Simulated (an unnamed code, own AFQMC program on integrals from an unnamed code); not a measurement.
# CuS+ (singlet): AFQMC on the coupled-cluster ladder, def2-TZVPP

Aim: compute CuS+ (singlet) with auxiliary-field quantum Monte Carlo on the same integrals as coupled cluster, and set the energies side by side.

Computed with the unnamed code, Gaussian basis, and an in-house AFQMC program on its integrals; all values are calculated.

The runs, in order: CCSD(T) on RHF; PBE (unrestricted); CCSD(T) on RHF; r2SCAN (unrestricted); PBE0 (unrestricted); B3LYP (unrestricted); wB97M-V (unrestricted); B2PLYP (unrestricted); UHF; CCSD(T) on UHF; Phaseless AFQMC, CISD trial on UHF.

1 further run of the same task is left out (it didn't finish).

### 1 What is computed

The geometry is a PBE0/def2-TZVP stationary point (not a proven minimum) of the parent state, kept for this charge and spin.

2 atoms, charge 1, spin multiplicity 1.

Atoms are counted from 1 here; the program's logs count them from 0.

Bond lengths: Cu1–S2 2.084 Å.

### 2 CCSD(T) on RHF

File in.yaml:

```yaml
crystal:
  periodic: [false, false, false]
  atoms:
    - {symbol: Cu, position_ang: [0.000000, 0.000000, 0.000000]}
    - {symbol: S, position_ang: [0.000000, 0.000000, 2.084103]}
basis:
  gaussian: {orbitals: def2-TZVPP}
total_charge: 1
magnetization: {spin_polarized: false}
correlation: {method: ccsd_t, electrons: outside_noble_gas, hamiltonian_folder: ham}
```

The run is started by

```
$ dft run in.yaml --threads 1 --pin off --events-out ev --progress --plain --max-ram 16896MiB --backend cuda --devices 0, --max-vram 18GiB
```

The program printed, cut to the lines that bear on the results:

```text
Functional definition: HF
  name "HF"
  cite "Fock, Z. Phys. 61, 126 (1930) doi:10.1007/BF01340294"
  parent pbe
[...]
694 factors; integrals over basis functions are off by at most 1.3e-3 eV
[...]
mean field -55405.85665004 eV, -2036.1276764503 hartree, gradient 1.6e-6 eV, S^2 0.000000; 6 other end points of the search recorded, 0 dependent functions left out; unrestricted orbitals would lower it
[...]
determinant -55405.85665004 eV, -2036.1276764503 hartree, with singles and doubles -55422.01869241 eV, -2036.7216205526 hartree
determinant -55404.07624648 eV, -2036.0622478266 hartree, with singles and doubles -55420.15391064 eV, -2036.6530910866 hartree
unrestricted determinant -55407.61502915 eV, -2036.1922956910 hartree, S^2 1.0311
14 core orbitals not correlated: weight in the atoms' cores, before any rotation towards them, 1.000 or more for the frozen orbitals, at most 0.000 for the correlated occupied ones
reference -55405.85665004 eV, -2036.1276764503 hartree; 8, 8 occupied and 84, 84 virtual orbitals, 694 factors
second order -17.06534611 eV of doubles, -0.00000000 eV of singles
cycle   1  -15.98435749 eV  change    -1.3e0 eV  update   3.3e-2
[...]
cycle  17  -16.05176018 eV  change    1.1e-6 eV  update   8.9e-6
perturbative correction -0.82452853 eV, -0.0303008647 hartree
Total energy: -55422.73293875 eV, -2036.7478686214 hartree
```

Wall time 12 s (1 × NVIDIA H100 80GB HBM3 with 1 thread of AMD EPYC 7R13 (Zen 3), shared host); peak host memory 1.9 GiB.

From the report: correlation -16.8763 eV; T1 0.044; largest double amplitude 0.18.

This run also writes the integrals to the folder ham.

### 3 PBE (unrestricted)

in.yaml, as its differences from that of step 2:

```diff
@@ -8,3 +8,4 @@
 total_charge: 1
-magnetization: {spin_polarized: false}
-correlation: {method: ccsd_t, electrons: outside_noble_gas, hamiltonian_folder: ham}
+magnetization: {spin_polarized: true, initial_magnetization: 0}
+hamiltonian: {xc: {name: PBE}}
+output: {orbitals: {seedname: orbitals}}
```

The run is started by

```
$ dft run in.yaml --threads 1 --pin off --events-out ev --progress --plain --max-ram 5632MiB --backend cpu
```

The program printed, cut to the lines that bear on the results:

```text
Functional definition: PBE
  name "PBE"
  cite "Perdew, Burke & Ernzerhof, Phys. Rev. Lett. 77, 3865 (1996) doi:10.1103/PhysRevLett.77.3865"
  parent pbe
[...]
789 factors; their error is unknown
[...]
mean field -55455.98226713 eV, -2037.9697589022 hartree, gradient 1.3e-5 eV, S^2 1.006740; 17 other end points of the search recorded, 0 dependent functions left out
reference -55455.98230678 eV, -2037.9697603595 hartree; 22, 22 occupied and 84, 84 virtual orbitals, 789 factors
Total energy: -55455.98230678 eV, -2037.9697603595 hartree
```

Run time: 20 s. Hardware: 1 thread of AMD EPYC 7R13 (Zen 3), shared host; peak memory 1.9 GiB.

From the report: ⟨S²⟩ of the determinant 1.007 (pure singlet: 0.00). The determinant is far from a pure spin state, so its energy mixes those of several spin states (harmless only where they are near-degenerate, as at dissociation).

### 4 CCSD(T) on RHF

File in.yaml:

```yaml
crystal:
  periodic: [false, false, false]
  atoms:
    - {symbol: Cu, position_ang: [0.000000, 0.000000, 0.000000]}
    - {symbol: S, position_ang: [0.000000, 0.000000, 2.084103]}
basis:
  gaussian: {orbitals: "def2-QZVPP.json"}
total_charge: 1
magnetization: {spin_polarized: false}
correlation: {method: ccsd_t, electrons: outside_noble_gas}
```

The run is started by

```
$ dft run in.yaml --threads 1 --pin off --events-out ev --progress --plain --max-ram 16896MiB --backend cuda --devices 0, --max-vram 18GiB
```

The program printed, cut to the lines that bear on the results:

```text
Functional definition: HF
  name "HF"
  cite "Fock, Z. Phys. 61, 126 (1930) doi:10.1007/BF01340294"
  parent pbe
[...]
1117 factors; integrals over basis functions are off by at most 1.1e-3 eV
[...]
mean field -55407.27373781 eV, -2036.1797534655 hartree, gradient 2.0e-6 eV, S^2 0.000000; 6 other end points of the search recorded, 0 dependent functions left out; unrestricted orbitals would lower it
determinant -55407.27373781 eV, -2036.1797534655 hartree, with singles and doubles -55424.44204746 eV, -2036.8106772079 hartree
determinant -55405.52843306 eV, -2036.1156146989 hartree, with singles and doubles -55422.56095546 eV, -2036.7415483522 hartree
unrestricted determinant -55409.03563176 eV, -2036.2445018738 hartree, S^2 1.0322
14 core orbitals not correlated: weight in the atoms' cores, before any rotation towards them, 1.000 or more for the frozen orbitals, at most 0.000 for the correlated occupied ones
reference -55407.27373781 eV, -2036.1797534655 hartree; 8, 8 occupied and 148, 148 virtual orbitals, 1117 factors
second order -18.18752635 eV of doubles, -0.00000000 eV of singles
cycle   1  -16.94753868 eV  change    -1.3e0 eV  update   3.5e-2
[...]
cycle  16  -17.02155371 eV  change    5.2e-6 eV  update   7.8e-6
perturbative correction -0.96264795 eV, -0.0353766595 hartree
Total energy: -55425.25793947 eV, -2036.8406606863 hartree
```

It took 12 s on 1 × NVIDIA H100 80GB HBM3 with 1 thread of AMD EPYC 7R13 (Zen 3), shared host; peak host memory 1.9 GiB.

From the report: correlation -17.9842 eV; T1 0.046; largest double amplitude 0.16.

### 5 r2SCAN (unrestricted)

File in.yaml:

```yaml
crystal:
  periodic: [false, false, false]
  atoms:
    - {symbol: Cu, position_ang: [0.000000, 0.000000, 0.000000]}
    - {symbol: S, position_ang: [0.000000, 0.000000, 2.084103]}
basis:
  gaussian: {orbitals: def2-TZVPP}
total_charge: 1
magnetization: {spin_polarized: true, initial_magnetization: 0}
hamiltonian: {xc: {name: r2SCAN}}
```

The run is started by

```
$ dft run in.yaml --threads 1 --pin off --events-out ev --progress --plain --max-ram 5632MiB --backend cpu
```

The program printed, cut to the lines that bear on the results:

```text
Functional definition: r2SCAN
  name "r2SCAN"
  cite "Furness, Kaplan, Ning, Perdew & Sun, J. Phys. Chem. Lett. 11, 8208 (2020) doi:10.1021/acs.jpclett.0c02405"
  cite "Furness, Kaplan, Ning, Perdew & Sun, J. Phys. Chem. Lett. 11, 9248 (2020) doi:10.1021/acs.jpclett.0c03077"
  parent r2scan
[...]
789 factors; their error is unknown
[...]
mean field -55466.07393571 eV, -2038.3406208822 hartree, gradient 7.5e-6 eV, S^2 1.014862; 12 other end points of the search recorded, 0 dependent functions left out
reference -55466.07395107 eV, -2038.3406214467 hartree; 22, 22 occupied and 84, 84 virtual orbitals, 789 factors
Total energy: -55466.07395107 eV, -2038.3406214467 hartree
```

Wall time 46 s (1 thread of AMD EPYC 7R13 (Zen 3), shared host); peak memory 1.9 GiB.

From the report: ⟨S²⟩ of the determinant 1.015 (pure singlet: 0.00). The determinant is far from a pure spin state, so its energy mixes those of several spin states (harmless only where they are near-degenerate, as at dissociation).

### 6 PBE0 (unrestricted)

in.yaml, as its differences from that of step 5:

```diff
@@ -9,2 +9,3 @@
 magnetization: {spin_polarized: true, initial_magnetization: 0}
-hamiltonian: {xc: {name: r2SCAN}}
+hamiltonian: {xc: {name: PBE0}}
+output: {orbitals: {seedname: orbitals}}
```

The command is unchanged.

The program printed, cut to the lines that bear on the results:

```text
Functional definition: PBE0
  name "PBE0"
  cite "Adamo & Barone, J. Chem. Phys. 110, 6158 (1999) doi:10.1063/1.478522"
  cite "Perdew, Burke & Ernzerhof, Phys. Rev. Lett. 77, 3865 (1996) doi:10.1103/PhysRevLett.77.3865"
  parent pbe
[...]
918 factors; their error is unknown
[...]
mean field -55456.65029413 eV, -2037.9943084416 hartree, gradient 1.1e-5 eV, S^2 1.011917; 6 other end points of the search recorded, 0 dependent functions left out
reference -55456.65032350 eV, -2037.9943095209 hartree; 22, 22 occupied and 84, 84 virtual orbitals, 918 factors
Total energy: -55456.65032350 eV, -2037.9943095209 hartree
```

Wall time 18 s (1 thread of AMD EPYC 7R13 (Zen 3), shared host); peak memory 1.9 GiB.

From the report: ⟨S²⟩ of the determinant 1.012 (pure singlet: 0.00). The determinant is far from a pure spin state, so its energy mixes those of several spin states (harmless only where they are near-degenerate, as at dissociation).

### 7 B3LYP (unrestricted)

in.yaml, as its differences from that of step 6:

```diff
@@ -9,3 +9,2 @@
 magnetization: {spin_polarized: true, initial_magnetization: 0}
-hamiltonian: {xc: {name: PBE0}}
-output: {orbitals: {seedname: orbitals}}
+hamiltonian: {xc: {name: B3LYP}}
```

Launched as before.

The program printed, cut to the lines that bear on the results:

```text
Functional definition: B3LYP
  name "B3LYP"
  cite "Stephens, Devlin, Chabalowski & Frisch, J. Phys. Chem. 98, 11623 (1994) doi:10.1021/j100096a001"
  cite "Becke, Phys. Rev. A 38, 3098 (1988) doi:10.1103/PhysRevA.38.3098"
  cite "Lee, Yang & Parr, Phys. Rev. B 37, 785 (1988) doi:10.1103/PhysRevB.37.785"
  cite "Vosko, Wilk & Nusair, Can. J. Phys. 58, 1200 (1980) doi:10.1139/p80-159"
[...]
869 factors; their error is unknown
[...]
mean field -55468.88494329 eV, -2038.4439235052 hartree, gradient 1.2e-5 eV, S^2 1.009005; 6 other end points of the search recorded, 0 dependent functions left out
reference -55468.88514778 eV, -2038.4439310201 hartree; 22, 22 occupied and 84, 84 virtual orbitals, 869 factors
Total energy: -55468.88514778 eV, -2038.4439310201 hartree
```

Wall time 19 s (1 thread of AMD EPYC 7R13 (Zen 3), shared host); peak memory 1.9 GiB.

From the report: ⟨S²⟩ of the determinant 1.009 (pure singlet: 0.00). The determinant is far from a pure spin state, so its energy mixes those of several spin states (harmless only where they are near-degenerate, as at dissociation).

### 8 wB97M-V (unrestricted)

in.yaml, as its differences from that of step 7:

```diff
@@ -9,2 +9,3 @@
 magnetization: {spin_polarized: true, initial_magnetization: 0}
-hamiltonian: {xc: {name: B3LYP}}
+hamiltonian: {xc: {name: wB97M-V}}
+output: {orbitals: {seedname: orbitals}}
```

Launched as before.

The program printed, cut to the lines that bear on the results:

```text
Functional definition: wB97M-V
  name "wB97M-V"
  cite "Mardirossian & Head-Gordon, J. Chem. Phys. 144, 214110 (2016) doi:10.1063/1.4952647"
  cite "Becke, J. Chem. Phys. 107, 8554 (1997) doi:10.1063/1.475007"
  cite "Vydrov & Van Voorhis, J. Chem. Phys. 133, 244103 (2010) doi:10.1063/1.3521275"
  # Of w^i u^j: cxij and so on, Table III.
[...]
  gx(w, u) = 1 - cx + cx01*u + cx10*w
  gss(w, u) = css00 + css04*u^4 + css10*w + css20*w^2 + css43*w^4*u^3
  gos(w, u) = cos00 + cos10*w + (cos20 + cos21*u)*w^2 + (cos60 + cos61*u)*w^6
[...]
      + integral(e_c_pw_mod_opposite_spin*gos(b97_w_opposite, b97_u_opposite)) + vv10(b, c)
840 factors; their error is unknown
112 factors; integrals over basis functions are off by at most 5.4e-5 eV
[...]
mean field -55463.97698214 eV, -2038.2635592597 hartree, gradient 2.3e-5 eV, S^2 1.006384; 5 other end points of the search recorded, 0 dependent functions left out
reference -55463.97702294 eV, -2038.2635607590 hartree; 22, 22 occupied and 84, 84 virtual orbitals, 840 factors
Total energy: -55463.97702294 eV, -2038.2635607590 hartree
```

Run time: 40 s. Hardware: 1 thread of AMD EPYC 7R13 (Zen 3), shared host; peak memory 1.9 GiB.

From the report: ⟨S²⟩ of the determinant 1.006 (pure singlet: 0.00). The determinant is far from a pure spin state, so its energy mixes those of several spin states (harmless only where they are near-degenerate, as at dissociation).

(Part 1 of 2 ends here.)
